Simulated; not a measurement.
# PbO2 (Plattnerite): a point defect seen from the nuclei (Sb on an O site), part 4 of 4

Aim: the field gradients at and around a point defect: Sb on an O site in PbO2 (Plattnerite), cell charge -1. The cell is a supercell built from a structure deposited in the COD (listed for 75.1 GPa). Planned: a single point, then a relaxation, then r2SCAN, then a check of total_charge with width with method.

DFT, PBE, plane-wave PAW, default files, scalar-relativistic, as far as a step names no other.

## 5. Trying other settings (total_charge = 0, scf.occupations.width removed, scf.occupations.method = tetrahedron)

File input.yaml:

```yaml
crystal:
  lattice:
    - [-5.298, 3.269, 6.239]
    - [5.298, -3.269, 6.239]
    - [5.298, 3.269, -6.239]
  atoms:
    - { symbol: Pb, position: [0.5705, 0.5735, 0.253] }
    - { symbol: Pb, position: [0.0705, 0.0735, 0.253] }
    - { symbol: Pb, position: [0.0705, 0.5735, 0.753] }
    - { symbol: Pb, position: [0.5705, 0.0735, 0.753] }
    - { symbol: Pb, position: [0.4295, 0.4265, 0.747] }
    - { symbol: Pb, position: [0.9295, 0.9265, 0.747] }
    - { symbol: Pb, position: [0.9295, 0.4265, 0.247] }
    - { symbol: Pb, position: [0.4295, 0.9265, 0.247] }
    - { symbol: Pb, position: [0.4295, 0.6825, 0.503] }
    - { symbol: Pb, position: [0.9295, 0.1825, 0.503] }
    - { symbol: Pb, position: [0.9295, 0.6825, 0.003] }
    - { symbol: Pb, position: [0.4295, 0.1825, 0.003] }
    - { symbol: Pb, position: [0.5705, 0.3175, 0.497] }
    - { symbol: Pb, position: [0.0705, 0.8175, 0.497] }
    - { symbol: Pb, position: [0.0705, 0.3175, 0.997] }
    - { symbol: Pb, position: [0.5705, 0.8175, 0.997] }
    - { symbol: Sb, position: [0.4185, 0.474, 0.3055] }
    - { symbol: O, position: [0.9185, 0.974, 0.3055] }
    - { symbol: O, position: [0.9185, 0.474, 0.8055] }
    - { symbol: O, position: [0.4185, 0.974, 0.8055] }
    - { symbol: O, position: [0.5815, 0.526, 0.6945] }
    - { symbol: O, position: [0.0815, 0.026, 0.6945] }
    - { symbol: O, position: [0.0815, 0.526, 0.1945] }
    - { symbol: O, position: [0.5815, 0.026, 0.1945] }
    - { symbol: O, position: [0.5815, 0.887, 0.5555] }
    - { symbol: O, position: [0.0815, 0.387, 0.5555] }
    - { symbol: O, position: [0.0815, 0.887, 0.0555] }
    - { symbol: O, position: [0.5815, 0.387, 0.0555] }
    - { symbol: O, position: [0.4185, 0.113, 0.4445] }
    - { symbol: O, position: [0.9185, 0.613, 0.4445] }
    - { symbol: O, position: [0.9185, 0.113, 0.9445] }
    - { symbol: O, position: [0.4185, 0.613, 0.9445] }
    - { symbol: O, position: [0.714, 0.3585, 0.3945] }
    - { symbol: O, position: [0.214, 0.8585, 0.3945] }
    - { symbol: O, position: [0.214, 0.3585, 0.8945] }
    - { symbol: O, position: [0.714, 0.8585, 0.8945] }
    - { symbol: O, position: [0.286, 0.6415, 0.6055] }
    - { symbol: O, position: [0.786, 0.1415, 0.6055] }
    - { symbol: O, position: [0.786, 0.6415, 0.1055] }
    - { symbol: O, position: [0.286, 0.1415, 0.1055] }
    - { symbol: O, position: [0.786, 0.6805, 0.6445] }
    - { symbol: O, position: [0.286, 0.1805, 0.6445] }
    - { symbol: O, position: [0.286, 0.6805, 0.1445] }
    - { symbol: O, position: [0.786, 0.1805, 0.1445] }
    - { symbol: O, position: [0.214, 0.3195, 0.3555] }
    - { symbol: O, position: [0.714, 0.8195, 0.3555] }
    - { symbol: O, position: [0.714, 0.3195, 0.8555] }
    - { symbol: O, position: [0.214, 0.8195, 0.8555] }
total_charge: 0
kpoints:
  mp_grid: { grid: [3, 3, 3] }
scf:
  occupations: { method: tetrahedron }
hamiltonian:
  xc: pbe
  pseudopotentials: { kind: paw }
output:
  forces: true
  stress: true
  populations: true
  efg:
    quadrupole_moments_barn: { Sb: -0.543, O: -0.02558 }
    contact_densities: true
```

Launch:

```console
dft run input.yaml --threads 4 --pin off --max-ram 8192MiB --backend cpu --events-out ev --progress --plain --runs-dir out
```

Log:

```text
Warning: output.forces, output.stress, relax.cell or npt_langevin: where a Kohn–Sham band that disperses or a degenerate level is filled in part under the method tetrahedron, the forces or the stress that this run publishes need not agree with its energy (scf.occupations.method in the input reference, under Limitations); prefer a smearing scheme for the forces or the stress
Warning: RAYON_NUM_THREADS=4 ignored (pool sized by the plan → 4); use --threads N
band count auto-derived: 264 (N_el = 425.0; filled up to band 213; 261 by the electrons, moments and atoms)
Sb, Pb: output.efg is read without spin–orbit coupling, which moves field gradients at and beside such atoms by some per cent and up to a factor of two; PAW files take it under magnetization.noncollinear and magnetization.spin_orbit
Engine: dft, x86_64-unknown-linux-gnu
Pseudopotentials: kind: paw
Pseudopotential: Pb, paw, valence charge 14, recommended cutoff 420 eV (normal), Pb.paw
Pseudopotential: Sb, paw, valence charge 15, recommended cutoff 420 eV (normal), Sb.paw
Pseudopotential: O, paw, valence charge 6, recommended cutoff 420 eV (normal), O.paw
Functional definition: PBE
  parameter kappa = 0.804
  parameter beta = 0.06672455060314922
  exchange = pbe_x(kappa = kappa, mu = beta*pi^2/3)
  correlation = pbe_c(beta = beta)
Crystal: 48 atoms, lattice volume = 432.217 Å³
Basis set: ecut = 420 eV, 8459 PW (Γ), exchange–correlation on 120×120×120 points (8 copies of the dense FFT grid, shifted against one another)
Bands: 264, of which v1, the nominal top of the filled ones, is band 213 counted from 1 (212 counted from 0)
Symmetry: 2 space group operations
Space group: Cm (ITA 8), of the structure as read, at distance tolerance 7.6e-5 Å
k-points: 10 of 27 (time reversal used)
Non-local potential: Pb, projectors of the file, l = 0: 2, l = 1: 2, l = 2: 2, l = 3: 2
Non-local potential: Sb, projectors of the file, l = 0: 2, l = 1: 2, l = 2: 2, l = 3: 2
Non-local potential: O, projectors of the file, l = 0: 2, l = 1: 2, l = 2: 1
PAW form: soft (Blöchl's): semilocal exchange-correlation on the pseudo side does not see the compensation charge
PAW one-centre angular grid: Pb, 590 points (default); XC on 64 Gauss nodes
PAW one-centre angular grid: Sb, 590 points (default); XC on 64 Gauss nodes
PAW one-centre angular grid: O, 110 points (default); XC on 64 Gauss nodes
Initial density: superposition of atomic densities (neutral atoms: chi_scale 0, normalization atom), corrected by the library's trained network
Initial wavefunctions: pseudopotential atomic-orbital guess
Functional: x = pbe(κ = 0.804, μ = 0.2195149727645171), c = pbe(β = 0.06672455060314922)
SCF iter   1: F=—  HF=-214467.620701 eV  |F-HF|=—  |Δ(HF+E_count)|=         —  Δρ=1.69e-2  dr2=2.12e0  ethr=1.77e-3  ⟨swp⟩=10.5  Hψ=16563  notcnv=0  defer=344
preconditioner: auto → Kerker (q_TF=auto, 2.721 Å⁻¹)  [metal: no gap  n_scr=150 (ndim 8)  ℏωp=36.8 eV  f_vac=0.000]
SCF iter   2: F=—  HF=-214467.289544 eV  |F-HF|=—  |Δ(HF+E_count)|=   3.31e-1  Δρ=7.43e-3  dr2=5.87e-1  ethr=4.98e-4  ⟨swp⟩=3.0  Hψ=3979  notcnv=0  defer=427
SCF iter   3: F=—  HF=-214467.207519 eV  |F-HF|=—  |Δ(HF+E_count)|=   8.20e-2  Δρ=3.61e-3  dr2=2.80e-1  ethr=1.38e-4  ⟨swp⟩=3.2  Hψ=3428  notcnv=0  defer=427
SCF iter   4: F=—  HF=-214467.158388 eV  |F-HF|=—  |Δ(HF+E_count)|=   4.91e-2  Δρ=1.93e-3  dr2=3.59e-2  ethr=6.59e-5  ⟨swp⟩=4.5  Hψ=4266  notcnv=0  defer=427
SCF iter   5: F=—  HF=-214467.151493 eV  |F-HF|=—  |Δ(HF+E_count)|=   6.90e-3  Δρ=1.32e-3  dr2=1.82e-2  ethr=8.45e-6  ⟨swp⟩=4.1  Hψ=4478  notcnv=0  defer=429
SCF iter   6: F=—  HF=-214467.148393 eV  |F-HF|=—  |Δ(HF+E_count)|=   3.10e-3  Δρ=4.88e-4  dr2=3.09e-3  ethr=4.28e-6  ⟨swp⟩=4.6  Hψ=3978  notcnv=0  defer=429
SCF iter   7: F=—  HF=-214467.147949 eV  |F-HF|=—  |Δ(HF+E_count)|=   4.44e-4  Δρ=2.97e-4  dr2=8.91e-4  ethr=7.27e-7  ⟨swp⟩=4.9  Hψ=4483  notcnv=0  defer=431
SCF iter   8: F=—  HF=-214467.147837 eV  |F-HF|=—  |Δ(HF+E_count)|=   1.12e-4  Δρ=1.65e-4  dr2=2.08e-4  ethr=2.10e-7  ⟨swp⟩=4.7  Hψ=4329  notcnv=0  defer=431
SCF iter   9: F=—  HF=-214467.147791 eV  |F-HF|=—  |Δ(HF+E_count)|=   4.57e-5  Δρ=8.40e-5  dr2=7.25e-5  ethr=4.90e-8  ⟨swp⟩=4.8  Hψ=5103  notcnv=0  defer=431
SCF iter  10: F=—  HF=-214467.148105 eV  |F-HF|=—  |Δ(HF+E_count)|=   3.14e-4  Δρ=4.03e-5  dr2=1.27e-5  ethr=1.71e-8  ⟨swp⟩=4.8  Hψ=4612  notcnv=0  defer=431
SCF iter  11: F=—  HF=-214467.148103 eV  |F-HF|=—  |Δ(HF+E_count)|=   2.15e-6  Δρ=2.09e-5  dr2=2.52e-6  ethr=2.99e-9  ⟨swp⟩=5.0  Hψ=4719  notcnv=0  defer=431
SCF iter  12: F=—  HF=-214467.148103 eV  |F-HF|=—  |Δ(HF+E_count)|=   3.98e-8  Δρ=1.20e-5  dr2=8.69e-7  ethr=5.92e-10  ⟨swp⟩=4.7  Hψ=5204  notcnv=0  defer=431
SCF iter  13: F=—  HF=-214467.148102 eV  |F-HF|=—  |Δ(HF+E_count)|=   1.41e-7  Δρ=4.80e-6  dr2=1.85e-7  ethr=2.04e-10  ⟨swp⟩=4.8  Hψ=4473  notcnv=0  defer=431
SCF iter  14: F=-214467.148102 eV  HF=-214467.148102 eV  |F-HF|=4.05e-8  |Δ(HF+E_count)|=   7.09e-8  Δρ=2.75e-6  dr2=4.97e-8  ethr=2.35e-11  ⟨swp⟩=16.8  Hψ=19273  notcnv=0
SCF 1 converged in 14 iterations: F = -214467.148102 eV  dr2 = 4.97e-8
SCF converged after 14 iterations
Stability not checked: this state was not tested for a lower state beside it, because cold or Methfessel-Paxton smearing, or corrected tetrahedra, fill the levels in a way that the test cannot read (fill_not_monotonic; see scf.lower_state_search)
Free energy (F): -214467.148102 eV
Harris-Foulkes:  -214467.148102 eV  (|F-HF|=4.05e-8)
Internal energy: -214467.148102 eV  (E = F + TS)
E sigma→0 (E₀):  -214467.148102 eV
Fermi energy:    18.903823 eV
--- Per-component energies (eV) ---
[... 14 lines left out ...]
--- Forces (eV/Å), atoms counted from 1 ---
  atom   1  Pb    -7.89941992     0.00000000    28.64926397
  atom   2  Pb    -0.03345199     0.00000000     0.96452109
  atom   3  Pb     0.08675621     0.00000000     1.59399121
  atom   4  Pb    -0.10371760     0.00000000     1.14062704
  atom   5  Pb     0.03792074     0.16151863    -1.16993345
  atom   6  Pb     0.14762848    -0.01046268    -1.03224980
[... 42 lines left out ...]
  max |Σ_I F_I| component: 7.34e-5 eV/Å
--- Stress (GPa, compression-positive) ---
      115.222678      -0.000000      -0.672318
       -0.000000     107.626286      -0.000000
       -0.672318      -0.000000     128.330545
  P = ⅓ Tr σ = 117.0598 GPa (1170.598 kbar)
--- PAW observables at the nuclei: V_zz in 10²¹ V/m², potentials from the cell's mean, atoms counted from 1 ---
  atom   1  Pb V_zz =   -67.008192   η = 0.2760   by run symmetry: allowed
            electrostatic potential = -17491.543353 V   contact ρ = 16532089.735182 e/Å³
  atom   2  Pb V_zz =   -25.053592   η = 0.5543   by run symmetry: allowed
            electrostatic potential = -17491.793246 V   contact ρ = 16531262.508477 e/Å³
  atom   3  Pb V_zz =   -24.477060   η = 0.6246   by run symmetry: allowed
            electrostatic potential = -17491.769632 V   contact ρ = 16531285.315233 e/Å³
  atom   4  Pb V_zz =   -24.636497   η = 0.6567   by run symmetry: allowed
            electrostatic potential = -17491.850101 V   contact ρ = 16531264.281656 e/Å³
  atom   5  Pb V_zz =   -23.652634   η = 0.5960   by run symmetry: allowed
            electrostatic potential = -17491.792820 V   contact ρ = 16531261.805478 e/Å³
  atom   6  Pb V_zz =   -24.289398   η = 0.4209   by run symmetry: allowed
            electrostatic potential = -17491.777500 V   contact ρ = 16531270.250153 e/Å³
  atom   7  Pb V_zz =   -23.652634   η = 0.5960   by run symmetry: allowed
            electrostatic potential = -17491.792820 V   contact ρ = 16531261.805478 e/Å³
  atom   8  Pb V_zz =   -24.289398   η = 0.4209   by run symmetry: allowed
            electrostatic potential = -17491.777500 V   contact ρ = 16531270.250153 e/Å³
  atom   9  Pb V_zz =   -53.277639   η = 0.9445   by run symmetry: allowed
            electrostatic potential = -17492.019814 V   contact ρ = 16531875.574883 e/Å³
  atom  10  Pb V_zz =   -25.351617   η = 0.5823   by run symmetry: allowed
            electrostatic potential = -17491.782920 V   contact ρ = 16531294.832890 e/Å³
  atom  11  Pb V_zz =   -25.315879   η = 0.6041   by run symmetry: allowed
            electrostatic potential = -17491.789219 V   contact ρ = 16531263.007342 e/Å³
  atom  12  Pb V_zz =   -25.545757   η = 0.6476   by run symmetry: allowed
            electrostatic potential = -17491.695769 V   contact ρ = 16531277.767102 e/Å³
  atom  13  Pb V_zz =   -39.836994   η = 0.3119   by run symmetry: allowed
            electrostatic potential = -17491.325367 V   contact ρ = 16531672.579619 e/Å³
  atom  14  Pb V_zz =   -24.982778   η = 0.5561   by run symmetry: allowed
            electrostatic potential = -17491.822731 V   contact ρ = 16531262.659173 e/Å³
  atom  15  Pb V_zz =   -39.836994   η = 0.3119   by run symmetry: allowed
            electrostatic potential = -17491.325367 V   contact ρ = 16531672.579619 e/Å³
  atom  16  Pb V_zz =   -24.982778   η = 0.5561   by run symmetry: allowed
            electrostatic potential = -17491.822731 V   contact ρ = 16531262.659173 e/Å³
  atom  17  Sb V_zz =   +47.237582   η = 0.1243   by run symmetry: allowed   C_q = -620.2144 MHz
            electrostatic potential = -8421.247766 V   contact ρ = 1350144.132684 e/Å³
  atom  18  O  V_zz =    +4.270170   η = 0.8195   by run symmetry: allowed   C_q = -2.6412 MHz
            electrostatic potential = -638.724607 V   contact ρ = 2159.207236 e/Å³
  atom  19  O  V_zz =    +4.299225   η = 0.9142   by run symmetry: allowed   C_q = -2.6592 MHz
            electrostatic potential = -638.661000 V   contact ρ = 2159.097559 e/Å³
  atom  20  O  V_zz =    +4.143157   η = 0.9114   by run symmetry: allowed   C_q = -2.5626 MHz
            electrostatic potential = -638.701006 V   contact ρ = 2159.210503 e/Å³
  atom  21  O  V_zz =    -5.934725   η = 0.8173   by run symmetry: allowed   C_q = +3.6708 MHz
            electrostatic potential = -638.969013 V   contact ρ = 2159.613381 e/Å³
  atom  22  O  V_zz =    +4.153337   η = 0.9021   by run symmetry: allowed   C_q = -2.5689 MHz
            electrostatic potential = -638.684379 V   contact ρ = 2159.181313 e/Å³
  atom  23  O  V_zz =    -5.934725   η = 0.8173   by run symmetry: allowed   C_q = +3.6708 MHz
            electrostatic potential = -638.969013 V   contact ρ = 2159.613381 e/Å³
  atom  24  O  V_zz =    +4.153337   η = 0.9021   by run symmetry: allowed   C_q = -2.5689 MHz
            electrostatic potential = -638.684379 V   contact ρ = 2159.181313 e/Å³
  atom  25  O  V_zz =    +3.233994   η = 0.6223   by run symmetry: allowed   C_q = -2.0003 MHz
            electrostatic potential = -638.940705 V   contact ρ = 2159.126087 e/Å³
  atom  26  O  V_zz =    +4.176376   η = 0.8660   by run symmetry: allowed   C_q = -2.5832 MHz
            electrostatic potential = -638.632243 V   contact ρ = 2159.291402 e/Å³
  atom  27  O  V_zz =    +3.821314   η = 0.8012   by run symmetry: allowed   C_q = -2.3636 MHz
            electrostatic potential = -638.657281 V   contact ρ = 2159.353645 e/Å³
  atom  28  O  V_zz =    +5.488576   η = 0.1897   by run symmetry: allowed   C_q = -3.3948 MHz
            electrostatic potential = -638.829514 V   contact ρ = 2158.909518 e/Å³
  atom  29  O  V_zz =    +4.128093   η = 0.9167   by run symmetry: allowed   C_q = -2.5533 MHz
            electrostatic potential = -638.713338 V   contact ρ = 2159.094933 e/Å³
  atom  30  O  V_zz =    +4.318745   η = 0.8685   by run symmetry: allowed   C_q = -2.6712 MHz
            electrostatic potential = -638.695679 V   contact ρ = 2159.066121 e/Å³
  atom  31  O  V_zz =    +4.128093   η = 0.9167   by run symmetry: allowed   C_q = -2.5533 MHz
            electrostatic potential = -638.713338 V   contact ρ = 2159.094933 e/Å³
  atom  32  O  V_zz =    +4.318745   η = 0.8685   by run symmetry: allowed   C_q = -2.6712 MHz
            electrostatic potential = -638.695679 V   contact ρ = 2159.066121 e/Å³
  atom  33  O  V_zz =    +1.899918   η = 0.9173   by run symmetry: allowed   C_q = -1.1751 MHz
            electrostatic potential = -639.027679 V   contact ρ = 2159.784234 e/Å³
  atom  34  O  V_zz =    +0.814345   η = 0.8355   by run symmetry: allowed   C_q = -0.5037 MHz
            electrostatic potential = -639.129898 V   contact ρ = 2159.073537 e/Å³
  atom  35  O  V_zz =    +1.899918   η = 0.9173   by run symmetry: allowed   C_q = -1.1751 MHz
            electrostatic potential = -639.027679 V   contact ρ = 2159.784234 e/Å³
  atom  36  O  V_zz =    +0.814345   η = 0.8355   by run symmetry: allowed   C_q = -0.5037 MHz
            electrostatic potential = -639.129898 V   contact ρ = 2159.073537 e/Å³
  atom  37  O  V_zz =    -1.401531   η = 0.7177   by run symmetry: allowed   C_q = +0.8669 MHz
            electrostatic potential = -639.204164 V   contact ρ = 2158.986848 e/Å³
  atom  38  O  V_zz =    -0.271489   η = 0.5398   by run symmetry: allowed   C_q = +0.1679 MHz
            electrostatic potential = -638.971598 V   contact ρ = 2159.129344 e/Å³
  atom  39  O  V_zz =    +0.771667   η = 0.9131   by run symmetry: allowed   C_q = -0.4773 MHz
            electrostatic potential = -639.062934 V   contact ρ = 2159.274171 e/Å³
  atom  40  O  V_zz =    -3.125566   η = 0.7805   by run symmetry: allowed   C_q = +1.9332 MHz
            electrostatic potential = -639.274652 V   contact ρ = 2159.395977 e/Å³
  atom  41  O  V_zz =    +3.771565   η = 0.4232   by run symmetry: allowed   C_q = -2.3328 MHz
            electrostatic potential = -639.199030 V   contact ρ = 2159.428398 e/Å³
  atom  42  O  V_zz =    +1.076801   η = 0.3430   by run symmetry: allowed   C_q = -0.6660 MHz
            electrostatic potential = -639.101908 V   contact ρ = 2159.167839 e/Å³
  atom  43  O  V_zz =    +3.771565   η = 0.4232   by run symmetry: allowed   C_q = -2.3328 MHz
            electrostatic potential = -639.199030 V   contact ρ = 2159.428398 e/Å³
  atom  44  O  V_zz =    +1.076801   η = 0.3430   by run symmetry: allowed   C_q = -0.6660 MHz
            electrostatic potential = -639.101908 V   contact ρ = 2159.167839 e/Å³
  atom  45  O  V_zz =    +1.561755   η = 0.4100   by run symmetry: allowed   C_q = -0.9660 MHz
            electrostatic potential = -639.147083 V   contact ρ = 2159.111932 e/Å³
  atom  46  O  V_zz =    -0.250916   η = 0.2935   by run symmetry: allowed   C_q = +0.1552 MHz
            electrostatic potential = -639.123937 V   contact ρ = 2158.973210 e/Å³
  atom  47  O  V_zz =    +0.978438   η = 0.3448   by run symmetry: allowed   C_q = -0.6052 MHz
            electrostatic potential = -639.125328 V   contact ρ = 2159.156877 e/Å³
  atom  48  O  V_zz =    -0.658488   η = 0.5581   by run symmetry: allowed   C_q = +0.4073 MHz
            electrostatic potential = -639.120707 V   contact ρ = 2159.200231 e/Å³
--- Band table (eV; the first three rows and the last of 10) ---
[... 4 lines left out ...]
--- Löwdin populations: 48 sites ---
  site symbol       q [e]
[... 48 lines left out ...]
  spilling = 0.008002 (of n_electrons = 425.000000)
```

It took 26 s on 4 threads of AMD EPYC 9R45 (Zen 5), shared host; peak memory 2.9 GiB.

The run ends with no gap over 0.1 eV on the mesh, largest force 29.718 eV/Å, pressure 117.1 GPa.

Against step 2 (V_zz in 10²¹ V/m²; 9 of 36 rows, with the four largest changes of size):

```
site   atoms  V_zz, PBE  V_zz, new settings  η, PBE  η, new settings
  Sb      17     -10.21                47.2    0.92             0.12
 Pb1       1      -65.6               -67.0    0.27             0.28
 Pb9       9      -50.6               -53.3    0.96             0.94
Pb13  13, 15      -45.7               -39.8    0.28             0.31
 O41  41, 43       3.59                3.77    0.51             0.42
 O33  33, 35      -4.19                1.90    0.18             0.92
 O21  21, 23       6.16               -5.93    0.43             0.82
 O45      45       2.16                1.56    0.24             0.41
 O40      40       3.81               -3.13    0.06             0.78
```

The sizes of the gradients above 0.15 moved by 4 % in the median, over a factor of two at the site that moves most (small gradients counted from 0.15; Sb, -10.21 to 47.2), with a change of sign at Sb, O33, O21 and others.

## 6. From gradients to spectra (values of step 3)

¹²¹Sb (I = 5/2, Q = -543.0 mb) in zero field: pure quadrupole lines, for atoms at rest. Strengths are squared matrix elements for a powder, against the strongest line of the same site.

```csv
site,count,line (MHz),strength
Sb,1,86.2,1.00
Sb,1,109,0.86
Sb,1,195,0.05
```

## 7. Outcome

What follows sums up all 4 parts.

| quantity | value |
| --- | --- |
| state (step 3) | no gap over 0.1 eV on the mesh, largest force 0.024 eV/Å, pressure 108.6 GPa |
| V_zz by site, step 3 (10²¹ V/m²) | Sb 29.9, O41 -3.54, Pb1 -35.6, Pb9 -38.6, Pb13 43.5, O21 8.19, O33 -6.52, O45 -1.77, … |
| largest C_Q in size, step 3 | 393 MHz, ¹²¹Sb at Sb |
| step 3 (ions relaxed) against step 2 | 36 % in the median, over a factor of two at the site that moves most (small gradients counted from 0.15; O46, -0.32 to -3.02), with a change of sign at Sb, Pb13, O41 and others |
| step 4 (r2SCAN) against step 3 | 4 % in the median, 11 % at the site that moves most (small gradients counted from 0.15; Pb1, -35.6 to -39.6) |
| step 5 (total_charge = 0, scf.occupations.width removed, scf.occupations.method = tetrahedron) against step 2, before relaxation | 4 % in the median, over a factor of two at the site that moves most (small gradients counted from 0.15; Sb, -10.21 to 47.2), with a change of sign at Sb, O33, O21 and others |

In words: Site Pb13 (8 O at 2.01–2.46 Å) carries the largest gradient. The runs allow no spin. A pressure this high points to a host entry that was measured under pressure or has misplaced atoms, so the cell need not be the everyday compound of that formula. The relaxation kept the symmetry Cm, so a distorted place of lower energy may have been missed. With states at the Fermi level, this mesh doesn't settle the gradients near the defect. The cell stands at 109 GPa, so host cell and defect together are far from ambient conditions, and the values don't describe a crystal at zero pressure. Moves of at most 0.53 Å on relaxation changed gradients by over a factor of two in size at the worst site (36 % in the median) (gradients over 0.15 counted), so at some sites the starting positions were a poor guide. Going from PBE relaxed to r2SCAN moves the gradients by up to 11 % at the worst site (4 % in the median). The highest ¹²¹Sb quadrupole line lies at 195 MHz, for nuclei at rest; thermal motion mostly lowers such lines a little. The run isn't spin-polarised, and a state with spin may lie lower. The defect repeats with the cell of 48 atoms, so it feels its images: sites between two images don't show the values beside a lone defect, and zeros or small values of η there can come from the images' arrangement. O and Pb carry a gradient in the pure host already, so the values there aren't the defect's effect alone. The relaxation keeps the site symmetry m of the start, so the impurity can move only within its mirror plane; a distortion that would localise the carrier isn't explored. A uniform background compensates the cell's charge. The defect cell has no gap above 0.1 eV on its mesh, so the values hang on the smearing and the k-mesh. Spin–orbit coupling is left out, which by the program's warning shifts gradients at and beside Pb by some per cent, and by up to a factor of two. In separate tests V_zz from these PAW files lay typically within 2 to 3 % of all-electron values, with misses above 10 % on Sb. The cell keeps the host's lattice, where the PBE pressure is 109 GPa (in a charged cell this depends on the convention for the mean potential).
